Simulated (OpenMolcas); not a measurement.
# Os³⁺ among point charges: CASSCF and CASPT2 levels and susceptibility

Aim: the splitting of the states of Os³⁺ in the field of 6 point charges, its lowest levels with spin-orbit coupling and its magnetic susceptibility.

Method: state-averaged CASSCF and CASPT2, spin-orbit coupling by RASSI with atomic mean-field integrals. Code: OpenMolcas 26.06.

## Step 1: Starting point

```
Species                           : Os³⁺ (osmium, Z = 76, 73 electrons)
Basis                             : ANO-RCC-VDZP [7s6p4d2f1g], 68 functions
Scalar Hamiltonian                : DKH2, point nucleus
Inactive shells                   : 1s 2s 2p 3s 3p 3d 4s 4p 4d 4f 5s 5p
Active space                      : 5 electrons in 5 orbitals (5d)
Some configurations of this space : 5d5
Orbitals                          : optimised for each spin and parity, averaged over all roots
```

Outer shells as boxes (Hund's rule):

5d5
```
5d [↑ ][↑ ][↑ ][↑ ][↑ ]
```

The ion sits among 6 point charges of -1.7 e arranged as a trigonal antiprism (D3d), 1.95 Å from the ion, with a polar angle of 64.6° against the regular 54.74°.

The work runs as a chain of OpenMolcas steps in one folder; each step below is one input file. Labels, J, g values, rates, χT and fits are worked out afterwards by a script from the matrices that RASSI stores. The input lists half of the charges; inversion (Group=XYZ) makes the rest.

## Step 2: GATEWAY and SEWARD: basis and integrals

Input file a.inp:

```
&GATEWAY
Coord
1

Os 0.0 0.0 0.0
Basis=ANO-RCC-VDZP
Group=XYZ
NoMove
AngMom=0.0 0.0 0.0
AMFI
XField
3 Angstrom 0
0.000000 1.761329 0.836792 -1.700000
1.525356 -0.880664 0.836792 -1.700000
1.525356 0.880664 -0.836792 -1.700000
&SEWARD
```

Started as:

```console
OMP_NUM_THREADS=1 MOLCAS_MEM=1689 MOLCAS_PROJECT=a pymolcas a.inp > a.log
```

Output:

```text
Basis set label: OS.ANO-RCC...7S6P4D2F1G.

      Electronic valence basis set:
      ------------------
      Associated Effective Charge  76.000000 au
      Associated Actual Charge     76.000000 au
      Nuclear Model: Point charge

      Shell  nPrim  nBasis  Cartesian Spherical Contaminant
         s      24       7        X
         p      21       6        X
         d      15       4                 X
         f      11       2                 X
         g       4       1                 X
                  Relativistic Douglas-Kroll-Hess integrals:
                    - DKH order of Hamiltonian: 2
                    - DKH order of Properties : 0
                  Atomic mean-field integrals
```

## Step 3: Reference wave functions, sextets of even parity, 1 root

Input file a.inp:

```
&RASSCF
FileOrb=start.orb
Symmetry=1
Spin=6
nActEl=5 0 0
Inactive=15 19
Ras2=5 0
CIRoot=1 1 1
SDav=1
CIMx=300
Iter=120 100
PrWF=0.3
OrbListing=Nothing
MaxOrb=0
>>> COPY $Project.JobIph JOB001
```

start.orb holds the contracted functions of the basis, ordered by shell, or the orbitals of the step before.

Output, shortened:

```text
[...]
      Number of active orbitals                  5
[...]
      Spin quantum number                      2.5
[...]
      Active orbitals                            5   0
[...]
      Number of CSFs                             1
      Number of root(s) required                 1
[...]
      Convergence after 15 iterations
[...]
      Natural orbitals and occupation numbers for root  1
      sym 1:   1.000000   1.000000   1.000000   1.000000   1.000000
::    RASSCF root number  1 Total energy: -17244.17643862
```

## Step 4: Reference wave functions, quartets of even parity, 24 roots

Input file a.inp:

```
&RASSCF
FileOrb=start.orb
Symmetry=1
Spin=4
nActEl=5 0 0
Inactive=15 19
Ras2=5 0
CIRoot=24 24 1
SDav=24
CIMx=300
Iter=120 100
PrWF=0.3
OrbListing=Nothing
MaxOrb=0
>>> COPY $Project.JobIph JOB002
```

Output, shortened:

```text
[...]
      Number of active orbitals                  5
[...]
      Spin quantum number                      1.5
[...]
      Active orbitals                            5   0
[...]
      Number of CSFs                            24
      Number of root(s) required                24
[...]
      Convergence after 10 iterations
[...]
      Natural orbitals and occupation numbers for root  1
      sym 1:   1.033752   1.000057   1.950745   0.966248   0.049199
      Natural orbitals and occupation numbers for root  2
      sym 1:   1.033914   1.951092   1.000576   0.049604   0.964815
      Natural orbitals and occupation numbers for root  3
      sym 1:   1.484712   1.000000   1.484712   0.515288   0.515288
::    RASSCF root number  1 Total energy: -17244.15216725
::    RASSCF root number  2 Total energy: -17244.15216722
::    RASSCF root number  3 Total energy: -17244.12648337
[...]
::    RASSCF root number 21 Total energy: -17243.95004142
::    RASSCF root number 22 Total energy: -17243.94069333
::    RASSCF root number 23 Total energy: -17243.89118217
::    RASSCF root number 24 Total energy: -17243.89118210
```

## Step 5: CASSCF: doublets of even parity, 75 roots

Input file a.inp:

```
&RASSCF
FileOrb=start.orb
Symmetry=1
Spin=2
nActEl=5 0 0
Inactive=15 19
Ras2=5 0
CIRoot=75 75 1
SDav=75
CIMx=300
Iter=120 100
PrWF=0.3
OrbListing=Nothing
MaxOrb=0
>>> COPY $Project.JobIph JOB003
```

Output, shortened:

```text
[...]
      Number of active orbitals                  5
[...]
      Spin quantum number                      0.5
[...]
      Active orbitals                            5   0
[...]
      Number of CSFs                            75
      Number of root(s) required                75
[...]
      Convergence after 10 iterations
[...]
      Natural orbitals and occupation numbers for root  1
      sym 1:   1.021160   1.933230   1.959024   0.045917   0.040670
      Natural orbitals and occupation numbers for root  2
      sym 1:   1.933315   1.021144   1.958836   0.058259   0.028447
      Natural orbitals and occupation numbers for root  3
      sym 1:   1.956746   1.956746   1.013224   0.036642   0.036642
::    RASSCF root number  1 Total energy: -17244.13754103
::    RASSCF root number  2 Total energy: -17244.13754100
::    RASSCF root number  3 Total energy: -17244.12468557
[...]
::    RASSCF root number 27 Total energy: -17244.01517513
::    RASSCF root number 28 Total energy: -17244.00908032
::    RASSCF root number 29 Total energy: -17244.00382155
::    RASSCF root number 30 Total energy: -17244.00382154
```

## Step 6: State interaction with spin-orbit coupling

Input file a.inp:

```
&RASSI
NrOfJobIphs=3 1 24 75
1
1 2 3 4 5 6 7 8 9 10 11 12 13 14 15 16 17 18 19 20 21 22 23 24
1 2 3 4 5 6 7 8 9 10 11 12 13 14 15 16 17 18 19 20 21 22 23 24 25 26 27
28 29 30 31 32 33 34 35 36 37 38 39 40 41 42 43 44 45 46 47 48 49 50 51
52 53 54 55 56 57 58 59 60 61 62 63 64 65 66 67 68 69 70 71 72 73 74 75
IphNames
JOB001
JOB002
JOB003
EJob
SpinOrbit
DIPRint=1.0
SOCoupling=1000.0
Subsets=2
Property=9
'ANGMOM' 1 'ANGMOM' 2 'ANGMOM' 3 'MLTPL  1' 1 'MLTPL  1' 2 'MLTPL  1' 3
'AMFI' 1 'AMFI' 2 'AMFI' 3
SOProperty=3
'ANGMOM' 1 'ANGMOM' 2 'ANGMOM' 3
```

Output:

```text
SPIN-FREE ENERGIES:
  (Shifted by EMIN (a.u.) =     -17244.1764386180)

 SF State       Relative EMIN(au)   Rel lowest level(eV)    D:o, cm**(-1)      L_eff

     1             0.0000000000        0.0000000000              0.0000         0.0
     2             0.0242713649        0.6604574841           5326.9489         3.0
     3             0.0242713997        0.6604584323           5326.9565         3.0
    26             0.0388975884        1.0584573022           8537.0339         4.3
    27             0.0388976164        1.0584580649           8537.0400         4.3
     4             0.0499552498        1.3593515963          10963.9100         3.2
    28             0.0517530506        1.4082722482          11358.4817         4.2
     5             0.0623925294        1.6977872170          13693.5774         2.9
     6             0.0623925403        1.6977875136          13693.5798         2.9
     7             0.0693020988        1.8858061783          15210.0526         3.3
     8             0.0810974371        2.2067736847          17798.8301         3.4
     9             0.0810974997        2.2067753867          17798.8438         3.4
    29             0.0815619245        2.2194130302          17900.7733         4.9
    30             0.0815619556        2.2194138759          17900.7801         4.9
    31             0.0911680473        2.4808089494          20009.0736         4.3
    32             0.0923264152        2.5123297437          20263.3059         4.2
    33             0.0940554442        2.5593790205          20642.7839         4.2
    34             0.0940554783        2.5593799473          20642.7914         4.2
    10             0.1022520722        2.7824206306          22441.7358         3.3
    35             0.1030675880        2.8046119458          22620.7209         4.9
    36             0.1109780525        3.0198666503          24356.8672         4.1
    11             0.1151064596        3.1322063327          25262.9478         3.5
    12             0.1151064664        3.1322065166          25262.9493         3.5
    37             0.1155260116        3.1436229234          25355.0288         4.6
    38             0.1155260264        3.1436233249          25355.0320         4.6
    13             0.1166880710        3.1752441700          25610.0714         3.3
    14             0.1276149217        3.4725789259          28008.2379         2.7
    15             0.1276149465        3.4725795998          28008.2433         2.7
    39             0.1296421938        3.5277438089          28453.1727         4.9
    40             0.1306404634        3.5549081085          28672.2675         4.4
    41             0.1306404972        3.5549090273          28672.2750         4.4
    42             0.1347439476        3.6665696032          29572.8782         3.9
    43             0.1347439500        3.6665696681          29572.8788         3.9
    44             0.1403323438        3.8186376105          30799.3894         4.7
    45             0.1407901576        3.8310953592          30899.8679         4.3
    46             0.1407901972        3.8310964346          30899.8766         4.3
    47             0.1493456653        4.0639025831          32777.5848         4.4
    48             0.1527469009        4.1564549190          33524.0698         3.7
    49             0.1531798024        4.1682347672          33619.0807         4.2
    50             0.1531798452        4.1682359317          33619.0900         4.2
Eigenvalues of complex Hamiltonian:
   -----------------------------------
  (Shifted by EMIN (a.u.) =     -17244.1764386180)

 SO State       Relative EMIN(au)   Rel lowest level(eV)    D:o, cm**(-1)     J-value

     1            -0.0272066399        0.0000000000              0.0000         2.6
     2            -0.0272066399        0.0000000000              0.0000         2.6
     3            -0.0199174377        0.1983492964           1599.7950         2.3
     4            -0.0199174377        0.1983492964           1599.7950         2.3
     5            -0.0170754382        0.2756840422           2223.5418         1.8
     6            -0.0170754382        0.2756840422           2223.5418         1.8
     7            -0.0029318225        0.6605514307           5327.7066         2.4
     8            -0.0029318225        0.6605514307           5327.7066         2.4
     9             0.0071530337        0.9349743488           7541.0767         3.0
    10             0.0071530337        0.9349743488           7541.0767         3.0
    11             0.0163492002        1.1852147881           9559.4019         2.6
    12             0.0163492002        1.1852147881           9559.4019         2.6
    13             0.0190292912        1.2581437782          10147.6139         3.1
    14             0.0190292912        1.2581437782          10147.6139         3.1
    15             0.0279223584        1.5001364651          12099.4166         2.8
    16             0.0279223584        1.5001364651          12099.4166         2.8
    17             0.0310588984        1.5854860669          12787.8075         2.9
    18             0.0310588984        1.5854860669          12787.8075         2.9
    19             0.0385498645        1.7893256389          14431.8846         2.9
    20             0.0385498645        1.7893256389          14431.8846         2.9
    21             0.0406741627        1.8471307378          14898.1141         2.6
    22             0.0406741627        1.8471307378          14898.1141         2.6
    23             0.0421726911        1.8879077733          15227.0031         3.1
    24             0.0421726911        1.8879077733          15227.0031         3.1
    25             0.0488747100        2.0702789971          16697.9262         3.1
    26             0.0488747100        2.0702789971          16697.9262         3.1
    27             0.0505491840        2.1158437565          17065.4308         2.5
    28             0.0505491840        2.1158437565          17065.4308         2.5
    29             0.0581167144        2.3217667486          18726.3117         3.0
    30             0.0581167144        2.3217667486          18726.3117         3.0
    31             0.0597782912        2.3669805562          19090.9857         3.3
    32             0.0597782912        2.3669805562          19090.9857         3.3
    33             0.0638850576        2.4787313646          19992.3167         3.4
    34             0.0638850576        2.4787313646          19992.3167         3.4
    35             0.0666889582        2.5550293867          20607.7018         2.6
    36             0.0666889582        2.5550293867          20607.7018         2.6
    37             0.0676507389        2.5812007719          20818.7882         3.0
    38             0.0676507389        2.5812007719          20818.7882         3.0
    39             0.0684819783        2.6038199484          21001.2242         3.1
    40             0.0684819783        2.6038199484          21001.2242         3.1
    41             0.0720177169        2.7000322966          21777.2291         3.4
Weights of the five most important spin-orbit-free states for each spin-orbit state.

 SO State  Total energy (au)           Spin-free states, spin, and weights
 -------------------------------------------------------------------------------------------------------
    1        -0.027207       1 2.5  0.3784    3 1.5  0.1197    2 1.5  0.1197    4 1.5  0.0811   27 0.5  0.0544
    2        -0.027207       1 2.5  0.3784    3 1.5  0.1197    2 1.5  0.1197    4 1.5  0.0811   27 0.5  0.0544
    3        -0.019917       1 2.5  0.6588    2 1.5  0.0859    3 1.5  0.0859    4 1.5  0.0665   16 1.5  0.0149
    4        -0.019917       1 2.5  0.6588    2 1.5  0.0859    3 1.5  0.0859    4 1.5  0.0665   16 1.5  0.0149
    5        -0.017075       1 2.5  0.7205    3 1.5  0.0902    2 1.5  0.0902    4 1.5  0.0232    5 1.5  0.0122
    6        -0.017075       1 2.5  0.7205    3 1.5  0.0902    2 1.5  0.0902    4 1.5  0.0232    5 1.5  0.0122
    7        -0.002932       1 2.5  0.4982    2 1.5  0.0962    3 1.5  0.0962   26 0.5  0.0836   27 0.5  0.0836
    8        -0.002932       1 2.5  0.4982    2 1.5  0.0962    3 1.5  0.0962   26 0.5  0.0836   27 0.5  0.0836
    9         0.007153       2 1.5  0.2494    3 1.5  0.2494    1 2.5  0.1800   27 0.5  0.1104   26 0.5  0.1104
   10         0.007153       2 1.5  0.2494    3 1.5  0.2494    1 2.5  0.1800   27 0.5  0.1104   26 0.5  0.1104
   11         0.016349      28 0.5  0.2119    2 1.5  0.1750    3 1.5  0.1750    6 1.5  0.0959    5 1.5  0.0959
   12         0.016349      28 0.5  0.2119    2 1.5  0.1750    3 1.5  0.1750    6 1.5  0.0959    5 1.5  0.0959
```

These steps: 28 s of run time, 1 thread of Arm Neoverse V1, shared host.

States without spin-orbit coupling:

```
state  degeneracy  E (cm-1)  free-ion L (%)
  6A1           1         0         S (100)
   4E           2      5327          G (41)
   2E           2      8537          H (24)
  4A2           1     10964          G (59)
  2A1           1     11358          F (26)
   4E           2     13694          G (36)
  4A1           1     15210          G (52)
   4E           2     17799          G (64)
   2E           2     17901          I (40)
  2A1           1     20009          I (32)
  2A2           1     20263          F (54)
   2E           2     20643          I (29)
  4A1           1     22442          G (66)
  2A2           1     22621          I (48)
  2A2           1     24357          F (35)
   4E           2     25263          G (71)
   2E           2     25355          I (40)
  4A1           1     25610          G (65)
   4E           2     28008          D (65)
  2A1           1     28453          I (59)
   2E           2     28672          G (46)
   2E           2     29573          D (25)
  2A1           1     30799          I (48)
   2E           2     30900          I (33)
```

With spin-orbit coupling:

```json
{"E (cm-1)": "0.0", "Degeneracy": "2", "Label": "E1/2", "2S+1": "4", "g": "0.24 3.76 3.76"}
{"E (cm-1)": "1600", "Degeneracy": "2", "Label": "E3/2", "2S+1": "6", "g": "0.00 0.00 4.98"}
{"E (cm-1)": "2224", "Degeneracy": "2", "Label": "E1/2", "2S+1": "6", "g": "1.33 1.33 6.22"}
{"E (cm-1)": "5328", "Degeneracy": "2", "Label": "E1/2", "2S+1": "6", "g": "2.03 2.03 2.58"}
{"E (cm-1)": "7541", "Degeneracy": "2", "Label": "E3/2", "2S+1": "4", "g": "0.00 0.00 1.00"}
{"E (cm-1)": "9559", "Degeneracy": "2", "Label": "E1/2", "2S+1": "4", "g": "0.07 0.07 1.46"}
{"E (cm-1)": "10148", "Degeneracy": "2", "Label": "E1/2", "2S+1": "4", "g": "1.75 1.75 2.76"}
{"E (cm-1)": "12099", "Degeneracy": "2", "Label": "E1/2", "2S+1": "4", "g": "2.35 2.35 3.86"}
{"E (cm-1)": "12788", "Degeneracy": "2", "Label": "E3/2", "2S+1": "4", "g": "0.00 0.00 1.18"}
{"E (cm-1)": "14432", "Degeneracy": "2", "Label": "E1/2", "2S+1": "4", "g": "1.34 1.34 1.76"}
{"E (cm-1)": "14898", "Degeneracy": "2", "Label": "E3/2", "2S+1": "4", "g": "0.00 0.00 0.64"}
{"E (cm-1)": "15227", "Degeneracy": "2", "Label": "E1/2", "2S+1": "4", "g": "0.02 0.02 0.70"}
{"E (cm-1)": "16698", "Degeneracy": "2", "Label": "E1/2", "2S+1": "4", "g": "0.77 0.77 2.28"}
{"E (cm-1)": "17065", "Degeneracy": "2", "Label": "E1/2", "2S+1": "4", "g": "0.30 1.08 1.08"}
{"E (cm-1)": "18726", "Degeneracy": "2", "Label": "E3/2", "2S+1": "4", "g": "0.00 0.00 4.27"}
{"E (cm-1)": "19091", "Degeneracy": "2", "Label": "E1/2", "2S+1": "4", "g": "0.11 1.04 1.04"}
{"E (cm-1)": "19992", "Degeneracy": "2", "Label": "E3/2", "2S+1": "4", "g": "0.00 0.00 2.60"}
{"E (cm-1)": "20608", "Degeneracy": "2", "Label": "E1/2", "2S+1": "4", "g": "1.98 1.98 3.07"}
{"E (cm-1)": "20819", "Degeneracy": "2", "Label": "E3/2", "2S+1": "4", "g": "0.00 0.00 1.58"}
{"E (cm-1)": "21001", "Degeneracy": "2", "Label": "E1/2", "2S+1": "4", "g": "0.35 0.35 0.96"}
{"E (cm-1)": "21777", "Degeneracy": "2", "Label": "E1/2", "2S+1": "4", "g": "1.32 1.32 1.51"}
{"E (cm-1)": "22249", "Degeneracy": "2", "Label": "E1/2", "2S+1": "4", "g": "0.67 0.67 7.27"}
{"E (cm-1)": "23908", "Degeneracy": "2", "Label": "E3/2", "2S+1": "4", "g": "0.00 0.00 3.87"}
{"E (cm-1)": "24142", "Degeneracy": "2", "Label": "E1/2", "2S+1": "4", "g": "0.32 2.46 2.46"}
```

The table of states holds 24 of 67 computed; the rest, higher up, is left out. Principal g values are given for doublets only; a zero marks a field direction without first-order Zeeman splitting.

Powder χT (cm³ K/mol): 0.89 at 2 K, 0.89 at 5 K, 0.90 at 10 K, 0.91 at 20 K, 0.96 at 50 K, 1.03 at 100 K, 1.11 at 150 K, 1.18 at 200 K, 1.26 at 250 K, 1.33 at 300 K.

Orbitals of the lowest block (energies include the constant potential of the surroundings):

```
shell     space  energy (hartree)  mean occupation  ⟨r²⟩ (bohr²)
   1s  inactive        -2722.1783            2.000      0.000402
   2s  inactive         -478.4583            2.000       0.00656
   2p  inactive         -418.2845            6.000       0.00546
   3s  inactive         -112.5084            2.000        0.0428
   3p  inactive          -94.4098            6.000        0.0435
   3d  inactive          -73.2570           10.000        0.0364
   4s  inactive          -23.7430            2.000         0.211
   4p  inactive          -17.6672            6.000         0.239
   4d  inactive           -9.7932           10.000         0.277
   4f  inactive           -1.0281           14.000         0.371
   5s  inactive           -2.3679            2.000          1.17
   5p  inactive           -0.6868            6.000          1.53
   5d      RAS2                              5.000          3.34
```

(Continued in part 2 of 2.)
